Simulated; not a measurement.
# H3C2: one candidate structure, part 2 of 3

Aim: relax H3C2 from this start, structure reported for this formula (C2/m, No. 12), and see where it ends.

DFT PBE, scalar-relativistic, plane waves, PAW.

**4. Relaxing cell and atoms**

Contents of input.yaml:

```yaml
crystal:
  lattice:
    - [3.6638769513, -3.4004415101, 0.0]
    - [3.6638769513, 3.4004415101, 0.0]
    - [-0.6758638003, 0.0, 4.4836955618]
  atoms:
    - { symbol: H, position: [0.2376045068, 0.2376045068, 0.5036636455] }
    - { symbol: H, position: [0.7623954932, 0.7623954932, 0.4963363545] }
    - { symbol: H, position: [0.2047244807, 0.4659398368, 0.2254061415] }
    - { symbol: H, position: [0.5340601632, 0.7952755193, 0.7745938585] }
    - { symbol: H, position: [0.7952755193, 0.5340601632, 0.7745938585] }
    - { symbol: H, position: [0.4659398368, 0.2047244807, 0.2254061415] }
    - { symbol: C, position: [0.075113229, 0.075113229, 0.0776740288] }
    - { symbol: C, position: [0.924886771, 0.924886771, 0.9223259712] }
    - { symbol: C, position: [0.2542702327, 0.2542702327, 0.2666585135] }
    - { symbol: C, position: [0.7457297673, 0.7457297673, 0.7333414865] }
basis:
  ecutwfc: 420
kpoints:
  mp_grid: { grid: [6, 6, 6] }
hamiltonian:
  xc: pbe
scf:
  occupations: { method: gaussian, width: 0.02 }
output:
  forces: true
  stress: true
  eigenvalues: true
relax:
  adjacent_minimum: "off"
  f_tol: 0.01
  max_steps: 80
  cell: { stress_tol: 0.05 }
```

Launch:

```bash
$ dft run input.yaml --threads 1 --pin off --max-ram 2560MiB --backend cpu --events-out ev --progress --plain --runs-dir out
```

Log:

```text
Warning: RAYON_NUM_THREADS=1 ignored (pool sized by the plan → 1); use --threads N
Engine: dft, x86_64-unknown-linux-gnu
Pseudopotentials: kind: paw
Pseudopotential: H, paw, valence charge 1, recommended cutoff 420 eV (normal), H.paw
Pseudopotential: C, paw, valence charge 4, recommended cutoff 420 eV (normal), C.paw
Functional definition: PBE
  parameter kappa = 0.804
  parameter beta = 0.06672455060314922
  exchange = pbe_x(kappa = kappa, mu = beta*pi^2/3)
  correlation = pbe_c(beta = beta)
Crystal: 10 atoms, lattice volume = 111.723 Å³
Basis set: ecut = 420 eV, 2183 PW (Γ), exchange–correlation on 72×72×64 points (8 copies of the dense FFT grid, shifted against one another)
Bands: 21, of which v1, the nominal top of the filled ones, is band 11 counted from 1 (10 counted from 0)
Symmetry: 4 space group operations
Space group: C2/m (ITA 12), of the structure as read, at distance tolerance 4.8e-5 Å
k-points: 68 of 216
Non-local potential: H, projectors of the file, l = 0: 2, l = 1: 1
Non-local potential: C, projectors of the file, l = 0: 2, l = 1: 2, l = 2: 1
PAW form: soft (Blöchl's): semilocal exchange-correlation on the pseudo side does not see the compensation charge
PAW one-centre angular grid: H, 110 points (default); XC on 64 Gauss nodes
PAW one-centre angular grid: C, 110 points (default); XC on 64 Gauss nodes
Initial density: superposition of atomic densities (neutral atoms: chi_scale 0, normalization atom), corrected by the library's trained network
Initial wavefunctions: pseudopotential atomic-orbital guess
Functional: x = pbe(κ = 0.804, μ = 0.2195149727645171), c = pbe(β = 0.06672455060314922)
SCF iter   1: F=—  HF=-1098.572940 eV  |F-HF|=—  |Δ(HF+E_count)|=         —  Δρ=5.38e-3  dr2=7.62e-2  ethr=1.77e-3  ⟨swp⟩=6.6  Hψ=8068  notcnv=0
preconditioner: auto → Resta (q_TF=auto, 2.081 Å⁻¹)  ε∞=2.3  [insulator: Δε(μ)=4.699 eV  Ē_g=14.510 eV  σ=0.020 eV  W_gap=1.00  n_scr=20 (ndim 8)  ℏωp=16.5 eV  f_vac=0.127  D(μ)=0.00/eV (n_scr^D=0)  ε∞_Penn≈2.3]
SCF iter   2: F=—  HF=-1098.559032 eV  |F-HF|=—  |Δ(HF+E_count)|=   1.39e-2  Δρ=2.89e-3  dr2=1.21e-2  ethr=3.46e-4  ⟨swp⟩=2.2  Hψ=2495  notcnv=0  defer=271
SCF iter   3: F=—  HF=-1098.562400 eV  |F-HF|=—  |Δ(HF+E_count)|=   3.37e-3  Δρ=1.03e-3  dr2=1.49e-3  ethr=5.51e-5  ⟨swp⟩=3.0  Hψ=2162  notcnv=0  defer=271
SCF iter   4: F=—  HF=-1098.563512 eV  |F-HF|=—  |Δ(HF+E_count)|=   1.11e-3  Δρ=2.39e-4  dr2=8.25e-5  ethr=6.77e-6  ⟨swp⟩=2.3  Hψ=2144  notcnv=0  defer=271
SCF iter   5: F=—  HF=-1098.563548 eV  |F-HF|=—  |Δ(HF+E_count)|=   3.62e-5  Δρ=7.36e-5  dr2=4.87e-6  ethr=3.75e-7  ⟨swp⟩=2.0  Hψ=2099  notcnv=0  defer=271
SCF iter   6: F=—  HF=-1098.563554 eV  |F-HF|=—  |Δ(HF+E_count)|=   5.69e-6  Δρ=1.62e-5  dr2=2.71e-7  ethr=2.21e-8  ⟨swp⟩=2.1  Hψ=1768  notcnv=0  defer=271
SCF iter   7: F=-1098.563554 eV  HF=-1098.563554 eV  |F-HF|=1.08e-8  |Δ(HF+E_count)|=   4.35e-7  Δρ=1.93e-6  dr2=4.69e-9  ethr=4.55e-10  ⟨swp⟩=10.0  Hψ=7386  notcnv=0
SCF 1 converged in 7 iterations: F = -1098.563554 eV  dr2 = 4.69e-9
relax step   1: F+E_penalty+E_count = -1098.56355433 eV  Δ(F+E_penalty+E_count) = +0.000e0 eV  max|allowed force component| = 2.493e-2 eV/Å  Δτ_max = 0.0000 Å  P = +0.166 GPa  Ω = 111.723 Å³  (7 SCF iters, dr2 threshold 1.00e-7 eV, accepted)
Crystal: 10 atoms, lattice volume = 113.128 Å³
Basis set: ecut = 420 eV, 2217 PW (Γ), exchange–correlation on 72×72×64 points (8 copies of the dense FFT grid, shifted against one another)
Initial density: handed on by an earlier stage of this run
Initial wavefunctions: those handed on with the density
iter 1 solved again at ethr=2.47e-5 eV; its pass at ethr=3.10e-3 eV (dr2=5.44e-3 eV) is discarded
SCF iter   1: F=—  HF=-1098.563906 eV  |F-HF|=—  |Δ(HF+E_count)|=         —  Δρ=2.83e-3  dr2=5.14e-3  ethr=2.47e-5  ⟨swp⟩=2.4  Hψ=8384  notcnv=0
preconditioner: auto → Resta (q_TF=auto, 2.077 Å⁻¹)  ε∞=2.3  [insulator: Δε(μ)=4.489 eV  Ē_g=14.435 eV  σ=0.020 eV  W_gap=1.00  n_scr=20 (ndim 8)  ℏωp=16.4 eV  f_vac=0.181  D(μ)=0.00/eV (n_scr^D=0)  ε∞_Penn≈2.3]
SCF iter   2: F=—  HF=-1098.562898 eV  |F-HF|=—  |Δ(HF+E_count)|=   1.01e-3  Δρ=1.35e-3  dr2=1.14e-3  ethr=2.34e-5  ⟨swp⟩=1.0  Hψ=1431  notcnv=0
SCF iter   3: F=—  HF=-1098.562753 eV  |F-HF|=—  |Δ(HF+E_count)|=   1.45e-4  Δρ=1.72e-4  dr2=2.44e-5  ethr=5.19e-6  ⟨swp⟩=2.5  Hψ=2383  notcnv=0
SCF iter   4: F=—  HF=-1098.562760 eV  |F-HF|=—  |Δ(HF+E_count)|=   6.96e-6  Δρ=5.17e-5  dr2=3.59e-6  ethr=1.11e-7  ⟨swp⟩=2.0  Hψ=2065  notcnv=0
SCF iter   5: F=-1098.562761 eV  HF=-1098.562761 eV  |F-HF|=1.33e-7  |Δ(HF+E_count)|=   5.69e-7  Δρ=1.11e-5  dr2=1.31e-7  ethr=1.01e-9  ⟨swp⟩=4.8  Hψ=7252  notcnv=0
SCF 2 converged in 5 iterations: F = -1098.562761 eV  dr2 = 1.31e-7
relax step   2: F+E_penalty+E_count = -1098.56276095 eV  Δ(F+E_penalty+E_count) = +7.934e-4 eV  max|allowed force component| = 1.694e-2 eV/Å  Δτ_max = 0.0195 Å  P = +0.094 GPa  Ω = 113.128 Å³  energy of the carried Pulay correction = -2.694e-3 eV  (5 SCF iters, dr2 threshold 2.22e-7 eV, accepted)
Crystal: 10 atoms, lattice volume = 115.776 Å³
Basis set: ecut = 420 eV, 2255 PW (Γ), exchange–correlation on 72×72×64 points (8 copies of the dense FFT grid, shifted against one another)
iter 1 solved again at ethr=1.01e-4 eV; its pass at ethr=3.10e-3 eV (dr2=2.23e-2 eV) is discarded
SCF iter   1: F=—  HF=-1098.564976 eV  |F-HF|=—  |Δ(HF+E_count)|=         —  Δρ=6.05e-3  dr2=2.31e-2  ethr=1.01e-4  ⟨swp⟩=2.0  Hψ=8953  notcnv=0
preconditioner: auto → Resta (q_TF=auto, 2.069 Å⁻¹)  ε∞=2.3  [insulator: Δε(μ)=4.457 eV  Ē_g=14.380 eV  σ=0.020 eV  W_gap=1.00  n_scr=20 (ndim 8)  ℏωp=16.2 eV  f_vac=0.205  D(μ)=0.00/eV (n_scr^D=0)  ε∞_Penn≈2.3]
SCF iter   2: F=—  HF=-1098.560334 eV  |F-HF|=—  |Δ(HF+E_count)|=   4.64e-3  Δρ=2.86e-3  dr2=4.99e-3  ethr=1.01e-4  ⟨swp⟩=2.8  Hψ=2488  notcnv=0
SCF iter   3: F=—  HF=-1098.559771 eV  |F-HF|=—  |Δ(HF+E_count)|=   5.63e-4  Δρ=4.29e-4  dr2=1.48e-4  ethr=2.27e-5  ⟨swp⟩=2.7  Hψ=2786  notcnv=0
SCF iter   4: F=—  HF=-1098.559767 eV  |F-HF|=—  |Δ(HF+E_count)|=   3.67e-6  Δρ=1.13e-4  dr2=1.35e-5  ethr=6.73e-7  ⟨swp⟩=2.4  Hψ=2161  notcnv=0
SCF iter   5: F=—  HF=-1098.559776 eV  |F-HF|=—  |Δ(HF+E_count)|=   8.95e-6  Δρ=2.48e-5  dr2=1.01e-6  ethr=6.13e-8  ⟨swp⟩=2.7  Hψ=2184  notcnv=0
SCF iter   6: F=-1098.559777 eV  HF=-1098.559777 eV  |F-HF|=4.21e-8  |Δ(HF+E_count)|=   6.44e-7  Δρ=8.25e-6  dr2=9.38e-8  ethr=6.02e-10  ⟨swp⟩=7.0  Hψ=6920  notcnv=0
SCF 3 converged in 6 iterations: F = -1098.559777 eV  dr2 = 9.38e-8
relax step   3: F+E_penalty+E_count = -1098.55977664 eV  Δ(F+E_penalty+E_count) = +2.984e-3 eV  max|allowed force component| = 2.302e-2 eV/Å  Δτ_max = 0.0448 Å  P = -0.001 GPa  Ω = 115.776 Å³  energy of the carried Pulay correction = -7.679e-3 eV  (6 SCF iters, dr2 threshold 1.32e-7 eV, accepted)
[... from here on, the SCF cycles and remarks between the steps are left out ...]
relax step   4: F+E_penalty+E_count = -1098.55297763 eV  Δ(F+E_penalty+E_count) = +6.799e-3 eV  max|allowed force component| = 3.247e-1 eV/Å  Δτ_max = 0.0212 Å  P = -0.435 GPa  Ω = 116.276 Å³  energy of the carried Pulay correction = -8.609e-3 eV  (6 SCF iters, dr2 threshold 4.50e-8 eV, rejected (line search))
relax step   5: F+E_penalty+E_count = -1098.56045769 eV  Δ(F+E_penalty+E_count) = -6.810e-4 eV  max|allowed force component| = 9.686e-3 eV/Å  Δτ_max = 0.0060 Å  P = -0.036 GPa  Ω = 115.603 Å³  energy of the carried Pulay correction = -7.358e-3 eV  (8 SCF iters, accepted)
relax step   6: F+E_penalty+E_count = -1098.56175128 eV  Δ(F+E_penalty+E_count) = -1.294e-3 eV  max|allowed force component| = 2.231e-2 eV/Å  Δτ_max = 0.0221 Å  P = -0.055 GPa  Ω = 115.166 Å³  energy of the carried Pulay correction = -6.542e-3 eV  (6 SCF iters, dr2 threshold 1.66e-8 eV, accepted)
relax step   7: F+E_penalty+E_count = -1098.56128030 eV  Δ(F+E_penalty+E_count) = +4.710e-4 eV  max|allowed force component| = 1.403e-1 eV/Å  Δτ_max = 0.0035 Å  P = +0.290 GPa  Ω = 114.774 Å³  energy of the carried Pulay correction = -5.807e-3 eV  (5 SCF iters, dr2 threshold 3.93e-8 eV, rejected (line search))
relax step   8: F+E_penalty+E_count = -1098.56206391 eV  Δ(F+E_penalty+E_count) = -3.126e-4 eV  max|allowed force component| = 6.124e-3 eV/Å  Δτ_max = 0.0014 Å  P = -0.008 GPa  Ω = 115.020 Å³  energy of the carried Pulay correction = -6.268e-3 eV  (7 SCF iters, accepted)
relax step   9: F+E_penalty+E_count = -1098.56241807 eV  Δ(F+E_penalty+E_count) = -3.542e-4 eV  max|allowed force component| = 2.996e-3 eV/Å  Δτ_max = 0.0039 Å  P = +0.002 GPa  Ω = 114.841 Å³  energy of the carried Pulay correction = -5.932e-3 eV  (7 SCF iters, accepted)
relax step  10: F+E_penalty+E_count = -1098.57115528 eV  Δ(F+E_penalty+E_count) = -8.737e-3 eV  max|allowed force component| = 5.722e-3 eV/Å  Δτ_max = 0.0000 Å  P = +0.083 GPa  Ω = 114.841 Å³  stress off target by 1.90e-1 GPa  SCF on the basis re-selected at this cell (its energy is not comparable with the rows above)  (5 SCF iters)
relax step  11: F+E_penalty+E_count = -1098.57213281 eV  Δ(F+E_penalty+E_count) = -9.775e-4 eV  max|allowed force component| = 3.000e-2 eV/Å  Δτ_max = 0.0365 Å  P = +0.059 GPa  Ω = 115.255 Å³  energy of the carried Pulay correction = -6.616e-4 eV  (6 SCF iters, dr2 threshold 9.07e-8 eV, accepted)
relax step  12: F+E_penalty+E_count = -1098.56817646 eV  Δ(F+E_penalty+E_count) = +3.956e-3 eV  max|allowed force component| = 1.958e-1 eV/Å  Δτ_max = 0.0134 Å  P = -0.080 GPa  Ω = 116.006 Å³  energy of the carried Pulay correction = -2.127e-3 eV  (6 SCF iters, dr2 threshold 5.62e-8 eV, rejected (line search))
relax step  13: F+E_penalty+E_count = -1098.57159285 eV  Δ(F+E_penalty+E_count) = +5.400e-4 eV  max|allowed force component| = 7.322e-3 eV/Å  Δτ_max = 0.0045 Å  P = +0.048 GPa  Ω = 115.685 Å³  energy of the carried Pulay correction = -1.496e-3 eV  (7 SCF iters, accepted)
relax step  14: F+E_penalty+E_count = -1098.56932915 eV  Δ(F+E_penalty+E_count) = +2.264e-3 eV  max|allowed force component| = 2.917e-3 eV/Å  Δτ_max = 0.0158 Å  P = +0.012 GPa  Ω = 117.089 Å³  energy of the carried Pulay correction = -4.286e-3 eV  (6 SCF iters, dr2 threshold 1.56e-8 eV, accepted)
relax step  15: F+E_penalty+E_count = -1098.56856851 eV  Δ(F+E_penalty+E_count) = +7.606e-4 eV  max|allowed force component| = 5.088e-3 eV/Å  Δτ_max = 0.0106 Å  P = +0.009 GPa  Ω = 117.505 Å³  energy of the carried Pulay correction = -5.106e-3 eV  (8 SCF iters, accepted)
relax step  16: F+E_penalty+E_count = -1098.57504970 eV  Δ(F+E_penalty+E_count) = -6.481e-3 eV  max|allowed force component| = 2.548e-3 eV/Å  Δτ_max = 0.0000 Å  P = +0.037 GPa  Ω = 117.505 Å³  stress off target by 1.11e-1 GPa  SCF on the basis re-selected at this cell (its energy is not comparable with the rows above)  (5 SCF iters)
relax step  17: F+E_penalty+E_count = -1098.57407688 eV  Δ(F+E_penalty+E_count) = +9.728e-4 eV  max|allowed force component| = 1.642e-2 eV/Å  Δτ_max = 0.0432 Å  P = +0.023 GPa  Ω = 118.647 Å³  energy of the carried Pulay correction = -2.028e-3 eV  (7 SCF iters, dr2 threshold 3.06e-8 eV, accepted)
relax step  18: F+E_penalty+E_count = -1098.57352309 eV  Δ(F+E_penalty+E_count) = +5.538e-4 eV  max|allowed force component| = 3.748e-3 eV/Å  Δτ_max = 0.0069 Å  P = +0.010 GPa  Ω = 118.965 Å³  energy of the carried Pulay correction = -2.626e-3 eV  (6 SCF iters, dr2 threshold 1.69e-8 eV, accepted)
relax step  19: F+E_penalty+E_count = -1098.57680641 eV  Δ(F+E_penalty+E_count) = -3.283e-3 eV  max|allowed force component| = 2.353e-3 eV/Å  Δτ_max = 0.0000 Å  P = +0.016 GPa  Ω = 118.965 Å³  stress off target by 6.43e-2 GPa  SCF on the basis re-selected at this cell (its energy is not comparable with the rows above)  (5 SCF iters)
relax step  20: F+E_penalty+E_count = -1098.57561265 eV  Δ(F+E_penalty+E_count) = +1.194e-3 eV  max|allowed force component| = 1.527e-2 eV/Å  Δτ_max = 0.0306 Å  P = +0.014 GPa  Ω = 119.913 Å³  energy of the carried Pulay correction = -1.646e-3 eV  (7 SCF iters, dr2 threshold 1.03e-8 eV, accepted)
relax step  21: F+E_penalty+E_count = -1098.57552094 eV  Δ(F+E_penalty+E_count) = +9.171e-5 eV  max|allowed force component| = 2.204e-3 eV/Å  Δτ_max = 0.0022 Å  P = +0.002 GPa  Ω = 119.976 Å³  energy of the carried Pulay correction = -1.750e-3 eV  (5 SCF iters, dr2 threshold 1.46e-8 eV, accepted)
iter 1 solved again at ethr=6.22e-8 eV; its pass at ethr=3.10e-3 eV (dr2=1.37e-5 eV) is discarded
SCF iter   1: F=—  HF=-1098.576677 eV  |F-HF|=—  |Δ(HF+E_count)|=         —  Δρ=1.18e-4  dr2=8.69e-7  ethr=6.22e-8  ⟨swp⟩=3.1  Hψ=12410  notcnv=0
preconditioner: auto → Resta (q_TF=auto, 2.056 Å⁻¹)  ε∞=2.2  [insulator: Δε(μ)=4.439 eV  Ē_g=14.320 eV  σ=0.020 eV  W_gap=1.00  n_scr=18 (ndim 8)  ℏωp=15.9 eV  f_vac=0.214  D(μ)=0.00/eV (n_scr^D=0)  ε∞_Penn≈2.2]
SCF iter   2: F=—  HF=-1098.577350 eV  |F-HF|=—  |Δ(HF+E_count)|=   6.73e-4  Δρ=5.99e-5  dr2=2.22e-7  ethr=3.95e-9  ⟨swp⟩=2.0  Hψ=2258  notcnv=0
SCF iter   3: F=—  HF=-1098.577598 eV  |F-HF|=—  |Δ(HF+E_count)|=   2.48e-4  Δρ=1.70e-6  dr2=1.33e-9  ethr=1.01e-9  ⟨swp⟩=2.0  Hψ=2176  notcnv=0
SCF iter   4: F=-1098.577598 eV  HF=-1098.577598 eV  |F-HF|=4.48e-9  |Δ(HF+E_count)|=   3.26e-8  Δρ=4.02e-7  dr2=8.02e-11  ethr=1.00e-12  ⟨swp⟩=6.9  Hψ=6519  notcnv=0
SCF 22 converged in 4 iterations: F = -1098.577598 eV  dr2 = 8.02e-11
relax step  22: F+E_penalty+E_count = -1098.57759791 eV  Δ(F+E_penalty+E_count) = -2.077e-3 eV  max|allowed force component| = 2.983e-3 eV/Å  Δτ_max = 0.0000 Å  P = +0.003 GPa  Ω = 119.976 Å³  stress off target by 4.05e-2 GPa  SCF on the basis re-selected at this cell (its energy is not comparable with the rows above)  (4 SCF iters)
basis re-selected at this cell: Δ(F+E_penalty+E_count) = -2.077e-3 eV, ΔP = +0.000 GPa vs the last step (what re-selecting the basis moved, of the pressure what is left beyond the Pulay correction that the steps carried, after the strain that the cell walked since its last selection, with what the two solves' SCF thresholds leave and, on support functions, any second-order correction that the steps lacked; it is no measure of the basis error at this ecutwfc). This SCF's stress stands 4.05e-2 GPa from its target on what of the cell is left free (relax.cell.stress_tol is 5.00e-2 GPa) and its largest allowed force component is 2.98e-3 eV/Å (relax.f_tol is 1.00e-2 eV/Å): within both
SCF converged after 4 iterations
Free energy (F): -1098.577598 eV
Harris-Foulkes:  -1098.577598 eV  (|F-HF|=4.48e-9)
Internal energy: -1098.577598 eV  (E = F + TS)
E sigma→0 (E₀):  -1098.577598 eV
Fermi energy:    0.471482 eV
--- Per-component energies (eV) ---
  E_band       = -172.965114
  E_kinetic    = 442.058872
  E_local      = -1159.265234  (includes V_loc(G=0)·N_el)
  E_nonlocal   = 119.989734
  E_hartree    = 380.082302
  E_xc         = -243.890499
  E_vxc        = -304.173483  (∫ρ·V_xc dr)
  E_paw        = -401.036693  (= ΣΔE_a)
  E_vpaw       = -31.731611  (= ΣTr[D̂ρ^β])
  E_aug_tail   = -0.008130  (compensation charges beyond the density's cutoff)
  E_ewald      = -236.507950
  E_smearing   = -0.000000  (= −TS)
  E_closure    = -0.000000  (closes the sum)
  Σ components = -1098.577598   (vs F -1098.577598, Δ=0.00e0)
--- Forces (eV/Å), atoms counted from 1 ---
  atom   1  H      0.00026981     0.00000000    -0.00125146
  atom   2  H     -0.00026981     0.00000000     0.00125146
  atom   3  H     -0.00021658    -0.00020150    -0.00017938
  atom   4  H      0.00021658    -0.00020150     0.00017938
  atom   5  H      0.00021658     0.00020150     0.00017938
  atom   6  H     -0.00021658     0.00020150    -0.00017938
  atom   7  C     -0.00189069     0.00000000    -0.00023270
  atom   8  C      0.00189069     0.00000000     0.00023270
  atom   9  C      0.00248055     0.00000000     0.00298252
  atom  10  C     -0.00248055     0.00000000    -0.00298252
  max |Σ_I F_I| component: 4.34e-19 eV/Å
--- Stress (GPa, compression-positive) ---
       -0.017638       0.000000       0.031871
        0.000000       0.002694       0.000000
        0.031873       0.000000       0.023050
  P = ⅓ Tr σ = 0.0027 GPa (0.027 kbar)
--- Band table (eV; the first three rows and the last of 68) ---
  k-point 0: bands = ["-15.5857", "-14.3504", "-12.4530", "-7.7135", "-6.7311", "-6.3037", "-6.2485", "-6.1260", "-6.0960", "-2.6115", "-2.6093", "2.6918", "4.4570", "4.5444", "6.5221", "6.6108", "7.6889", "8.0368", "8.1987", "8.4959", "8.7986"]
  k-point 1: bands = ["-15.5635", "-14.3721", "-12.4473", "-7.7627", "-6.6952", "-6.3463", "-6.2866", "-6.1329", "-6.1051", "-2.6023", "-2.4549", "2.9000", "4.3503", "4.4440", "6.2940", "6.7722", "7.6876", "7.8325", "7.8797", "8.7187", "8.7645"]
  k-point 2: bands = ["-15.5160", "-14.4191", "-12.4352", "-7.8568", "-6.6274", "-6.4840", "-6.2437", "-6.1903", "-6.1324", "-2.5841", "-2.1553", "3.4237", "4.0392", "4.4246", "5.6655", "6.9643", "7.4062", "7.4755", "8.1339", "8.8208", "9.0985"]
  k-point 67: bands = ["-15.3805", "-14.4434", "-12.5637", "-7.8077", "-6.8097", "-6.7852", "-6.6597", "-6.1141", "-6.1110", "-1.7556", "-1.7489", "4.5999", "4.6623", "5.3061", "5.8384", "5.9903", "6.2828", "6.3603", "6.5844", "7.6173", "9.7691"]
--- Relaxed structure (18 steps of the walk, 15 accepted, 4 SCFs on fresh bases) ---
  F+E_penalty+E_count = -1098.57759791 eV   max|allowed force component| = 2.983e-3 eV/Å   (the final SCF, on the basis selected at the relaxed cell)
  cell:  # Å, volume = 119.9759 Å³
    - [3.51587167499695, -3.4870243390289133, 0.1652995923199508]
    - [3.51587167499695, 3.4870243390289133, 0.1652995923199508]
    - [-0.446275179246425, 0.0, 4.872027606386051]
  atoms:
    - { symbol: H, position: [0.2112135027641058, 0.2112135027641058, 0.46584643220210403] }
    - { symbol: H, position: [0.7887864972358941, 0.7887864972358941, 0.534153567797896] }
    - { symbol: H, position: [0.2048114383483668, 0.45967542864144356, 0.2112238015542397] }
    - { symbol: H, position: [0.5403245713585567, 0.7951885616516334, 0.7887761984457601] }
    - { symbol: H, position: [0.7951885616516334, 0.5403245713585567, 0.7887761984457601] }
    - { symbol: H, position: [0.45967542864144356, 0.2048114383483668, 0.2112238015542397] }
    - { symbol: C, position: [0.07210840782562923, 0.07210840782562923, 0.07302690404888008] }
    - { symbol: C, position: [0.9278915921743708, 0.9278915921743708, 0.9269730959511195] }
    - { symbol: C, position: [0.24488753144803058, 0.24488753144803058, 0.24836058324378815] }
    - { symbol: C, position: [0.7551124685519692, 0.7551124685519692, 0.7516394167562118] }
```

Wall time 4 min (1 thread of Intel Xeon Platinum 8259CL at 2.50GHz (Skylake/Cascade Lake), shared host); peak memory 0.5 GiB.

Relaxation path:

```
step  E - E(step 1) (eV/cell)  largest force component (eV/Å)  pressure (GPa)  volume (Å³)
   1                   0.0000                          0.0249            0.17       111.72
   2                   0.0008                          0.0169            0.09       113.13
   3                   0.0038                          0.0230            0.00       115.78
   4                   0.0106                          0.3247           -0.44       116.28
   5                   0.0031                          0.0097           -0.04       115.60
   6                   0.0018                          0.0223           -0.06       115.17
   7                   0.0023                          0.1403            0.29       114.77
   8                   0.0015                          0.0061           -0.01       115.02
   9                   0.0011                          0.0030            0.00       114.84
  10                  -0.0076                          0.0057            0.08       114.84
  11                  -0.0086                          0.0300            0.06       115.25
  12                  -0.0046                          0.1958           -0.08       116.01
  13                  -0.0080                          0.0073            0.05       115.68
  14                  -0.0058                          0.0029            0.01       117.09
  15                  -0.0050                          0.0051            0.01       117.50
  16                  -0.0115                          0.0025            0.04       117.50
  17                  -0.0105                          0.0164            0.02       118.65
  18                  -0.0100                          0.0037            0.01       118.96
  19                  -0.0133                          0.0024            0.02       118.96
  20                  -0.0121                          0.0153            0.01       119.91
  21                  -0.0120                          0.0022            0.00       119.98
  22                  -0.0140                          0.0030            0.00       119.98
```

Step 1 is the start. Steps 10, 16, 19, 22 each repeat the geometry before them on a plane-wave basis chosen anew, so the energy can jump there without any move. Steps 4, 7, 12 were tried and not accepted. The walk judges its steps with a correction for the finite basis (Pulay term) that this column leaves out, so accepted steps can climb here and lower ones be refused.

Lengths and angles in the start's conventional setting:

|  | before | after | change |
| --- | --- | --- | --- |
| a (Å) | 7.328 | 7.040 | -3.9 % |
| b (Å) | 6.801 | 6.974 | +2.5 % |
| c (Å) | 4.534 | 4.892 | +7.9 % |
| β (°) | 98.57 | 92.54 | -6.1 % |
| volume (Å³/atom) | 11.17 | 12.00 | +7.4 % |
| shortest distance (Å) | 1.100 | 1.100 | +0.1 % |
| space group (0.01 Å) | C2/m | C2/m | same |

The run keeps the 4 symmetry operations of the start, so it could not have lowered the symmetry.

(Continued in part 3 of 3.)
